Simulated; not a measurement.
**Nudged elastic band run: Ga16NO22, charge +1**

Input:

```yaml
crystal:
  lattice:
    - [-12.280473, 0.0, 0.0]
    - [0.0, -6.095135, 0.0]
    - [-1.384131, 0.0, 5.650349]
  atoms:
    - { symbol: Ga, position: [0.16263014, 0.25315776, 0.68605001] }
    - { symbol: Ga, position: [0.83857169, 0.26813137, 0.34200418] }
    - { symbol: Ga, position: [0.58728521, 0.25115221, 0.20425993] }
    - { symbol: Ga, position: [0.40767886, 0.24650596, 0.79609244] }
    - { symbol: O, position: [0.99535439, 0.24577257, 0.77307284] }
    - { symbol: O, position: [0.00469966, 0.24720904, 0.26077281] }
    - { symbol: O, position: [0.66991218, 0.25805204, 0.43548024] }
    - { symbol: O, position: [0.32735178, 0.24850235, 0.55777059] }
    - { symbol: O, position: [0.32737602, 0.24738062, 0.10894096] }
    - { symbol: O, position: [0.67057062, 0.24855413, 0.8937054] }
    - { symbol: Ga, position: [0.66206333, -0.00023449, 0.68362242] }
    - { symbol: Ga, position: [0.34067301, -0.00024082, 0.31297159] }
    - { symbol: Ga, position: [0.09690335, -0.00016563, 0.18445536] }
    - { symbol: Ga, position: [0.94795764, -0.00028517, 0.65043288] }
    - { symbol: O, position: [0.49786823, -0.00019971, 0.74636076] }
    - { symbol: O, position: [0.50202485, -0.00022208, 0.25343565] }
    - { symbol: O, position: [0.16253434, -0.00021965, 0.44585055] }
    - { symbol: "N", position: [0.82740629, -0.00024742, 0.5125709] }
    - { symbol: O, position: [0.17461672, -0.00021141, 0.88107754] }
    - { symbol: Ga, position: [0.16265026, 0.74638926, 0.68609069] }
    - { symbol: Ga, position: [0.83853301, 0.73141458, 0.34199092] }
    - { symbol: Ga, position: [0.58725613, 0.74837514, 0.20425566] }
    - { symbol: Ga, position: [0.40770359, 0.7530723, 0.79607647] }
    - { symbol: O, position: [0.99537083, 0.75372025, 0.7731374] }
    - { symbol: O, position: [0.00467687, 0.75246794, 0.26082018] }
    - { symbol: O, position: [0.66990909, 0.74148846, 0.43545203] }
    - { symbol: O, position: [0.32736019, 0.75106736, 0.55778065] }
    - { symbol: O, position: [0.32738119, 0.7521542, 0.10892452] }
    - { symbol: O, position: [0.67053597, 0.75095807, 0.89369514] }
    - { symbol: Ga, position: [0.65233845, 0.49973424, 0.69638957] }
    - { symbol: Ga, position: [0.33980475, 0.49975484, 0.30876912] }
    - { symbol: Ga, position: [0.09291712, 0.49985404, 0.20605387] }
    - { symbol: Ga, position: [0.90995671, 0.49974804, 0.81148543] }
    - { symbol: O, position: [0.4927715, 0.49977369, 0.74957108] }
    - { symbol: O, position: [0.50014609, 0.49974687, 0.24763643] }
    - { symbol: O, position: [0.17082591, 0.49981819, 0.44433199] }
    - { symbol: O, position: [0.82803283, 0.49976917, 0.57977885] }
    - { symbol: O, position: [0.83386051, 0.49975753, 0.12276652] }
    - { symbol: O, position: [0.16765668, 0.49978189, 0.89357333] }
total_charge: 1
basis:
  ecutwfc: 420.0
kpoints:
  mp_grid: { grid: [1, 2, 3] }
hamiltonian:
  xc: pbe
  pseudopotentials: { kind: paw, paw: { folder: soft_1 } }
scf:
  occupations: { method: gaussian, width: 0.05 }
  lower_state_search: "off"
neb:
  images: 5
  f_tol: 0.05
  initial_path: idpp
  max_iterations: 32
  final_atoms:
    - { symbol: Ga, position: [0.16030728, 0.25689857, 0.67775668] }
    - { symbol: Ga, position: [0.83873524, 0.26499796, 0.29147395] }
    - { symbol: Ga, position: [0.59487644, 0.24730552, 0.20277259] }
    - { symbol: Ga, position: [0.40546021, 0.25456432, 0.79992439] }
    - { symbol: O, position: [0.99689924, 0.2528268, 0.71749224] }
    - { symbol: O, position: [0.0033985, 0.25746763, 0.25056091] }
    - { symbol: O, position: [0.67177676, 0.24377061, 0.44916265] }
    - { symbol: O, position: [0.32667586, 0.24790385, 0.56355863] }
    - { symbol: O, position: [0.33078912, 0.24959298, 0.11255726] }
    - { symbol: O, position: [0.67003737, 0.24438821, 0.8853359] }
    - { symbol: Ga, position: [0.64273861, 0.0, 0.69546108] }
    - { symbol: Ga, position: [0.3438086, 0.0, 0.31402263] }
    - { symbol: Ga, position: [0.08506608, 0.0, 0.23380141] }
    - { symbol: Ga, position: [0.95826087, 0.0, 0.89030832] }
    - { symbol: O, position: [0.48786457, 0.0, 0.74965384] }
    - { symbol: O, position: [0.5057864, 0.0, 0.25189753] }
    - { symbol: O, position: [0.17525187, 0.0, 0.44221644] }
    - { symbol: "N", position: [0.83289893, 0.0, 0.13674203] }
    - { symbol: O, position: [0.13520681, 0.0, 0.89882358] }
    - { symbol: Ga, position: [0.16030728, 0.74310143, 0.67775668] }
    - { symbol: Ga, position: [0.83873524, 0.73500204, 0.29147395] }
    - { symbol: Ga, position: [0.59487644, 0.75269448, 0.20277259] }
    - { symbol: Ga, position: [0.40546021, 0.74543568, 0.79992439] }
    - { symbol: O, position: [0.99689924, 0.7471732, 0.71749224] }
    - { symbol: O, position: [0.0033985, 0.74253237, 0.25056091] }
    - { symbol: O, position: [0.67177676, 0.75622939, 0.44916265] }
    - { symbol: O, position: [0.32667586, 0.75209615, 0.56355863] }
    - { symbol: O, position: [0.33078912, 0.75040702, 0.11255726] }
    - { symbol: O, position: [0.67003737, 0.75561179, 0.8853359] }
    - { symbol: Ga, position: [0.65726407, 0.5, 0.68896205] }
    - { symbol: Ga, position: [0.34447013, 0.5, 0.31213776] }
    - { symbol: Ga, position: [0.09605674, 0.5, 0.19903573] }
    - { symbol: Ga, position: [0.9083074, 0.5, 0.77402555] }
    - { symbol: O, position: [0.4955731, 0.5, 0.74838733] }
    - { symbol: O, position: [0.5083118, 0.5, 0.25220825] }
    - { symbol: O, position: [0.17622068, 0.5, 0.43373202] }
    - { symbol: O, position: [0.82518427, 0.5, 0.54315477] }
    - { symbol: O, position: [0.82623697, 0.5, 0.08497201] }
    - { symbol: O, position: [0.1709517, 0.5, 0.8860366] }
  order_check: true
```

Command:

```bash
$ dft run input.yaml --threads 4 --pin off --max-ram 10240MiB --backend cpu --events-out ev --progress --plain --runs-dir out
```

Output, in part (warnings, iteration lines):

```
NEB end point (image 0): max|allowed force component| = 1.624e-2 eV/Å (the criterion of neb.relax_end_points is 1.000e-2)
NEB end point (image 6): max|allowed force component| = 2.683e-2 eV/Å (the criterion of neb.relax_end_points is 1.000e-2)
NEB iter   1: max|band force component| = 2.794e0 eV/Å  barrier→ = 4.8209 eV  barrier← = 4.2990 eV  Δτ_max = 0.1667 Å  (90 SCF iters)
NEB iter   2: max|band force component| = 1.529e0 eV/Å  barrier→ = 4.3187 eV  barrier← = 3.7968 eV  Δτ_max = 0.1944 Å  (65 SCF iters)
NEB iter   3: max|band force component| = 1.787e0 eV/Å  barrier→ = 3.9521 eV  barrier← = 3.4302 eV  Δτ_max = 0.0987 Å  (64 SCF iters)
NEB iter   4: max|band force component| = 2.385e0 eV/Å  barrier→ = 3.8515 eV  barrier← = 3.3296 eV  Δτ_max = 0.0493 Å  (57 SCF iters)
NEB iter   5: max|band force component| = 5.803e-1 eV/Å  barrier→ = 3.7443 eV  barrier← = 3.2224 eV  Δτ_max = 0.0961 Å  (53 SCF iters)
NEB iter   6: max|band force component| = 5.850e-1 eV/Å  barrier→ = 3.6348 eV  barrier← = 3.1129 eV  Δτ_max = 0.0965 Å  (57 SCF iters)
NEB iter   7: max|band force component| = 6.801e-1 eV/Å  barrier→ = 3.5518 eV  barrier← = 3.0300 eV  CI = image 3  Δτ_max = 0.0990 Å  (58 SCF iters)
NEB iter   8: max|band force component| = 3.997e-1 eV/Å  barrier→ = 3.5575 eV  barrier← = 3.0357 eV  CI = image 3  Δτ_max = 0.1479 Å  (49 SCF iters)
[... lines left out ...]
NEB iter  29: max|band force component| = 6.774e-1 eV/Å  barrier→ = 2.9441 eV  barrier← = 2.4222 eV  CI = image 3  Δτ_max = 0.0115 Å  (41 SCF iters)
Error: NEB band did not converge after 32 iterations: max|band force component| = 5.53e-1 eV/Å (threshold 5.0e-2); raise `neb.max_iterations` in a new run, which can start from the last band evaluated (`neb.initial_path`, with `crystal.atoms` and `neb.final_atoms` set to its first and last images), …
```

The run ended unconverged. The band didn't meet its force threshold, so its energies are provisional: the largest band force was still 0.55 eV/Å, and over the last iterations the top moved between 2.86 and 2.93 eV. Limits of this set-up: coarse k mesh, no spin, though dangling bonds at a vacancy may carry it, a small cell, in which the defect meets its images, a typed lattice constant that wasn't relaxed here, charged cell in a uniform background, uncorrected.

Final band (atoms are numbered from 1 in the order of the input):

| image | path coordinate (Å) | energy (eV) | Ga11–N18 (Å) |
| --- | --- | --- | --- |
| 0 | 0.00 | 0.00 | 2.04 |
| 1 | 0.87 | 0.94 | 2.05 |
| 2 | 1.75 | 2.69 | 2.03 |
| 3 | 2.62 | 2.86 | 2.42 |
| 4 | 3.39 | 2.20 | 3.05 |
| 5 | 4.16 | 1.06 | 3.34 |
| 6 | 4.93 | 0.52 | 3.52 |

Time of the run: 43 min on 4 threads of Arm Neoverse V2, on a shared host, peak memory 3.5 GiB.
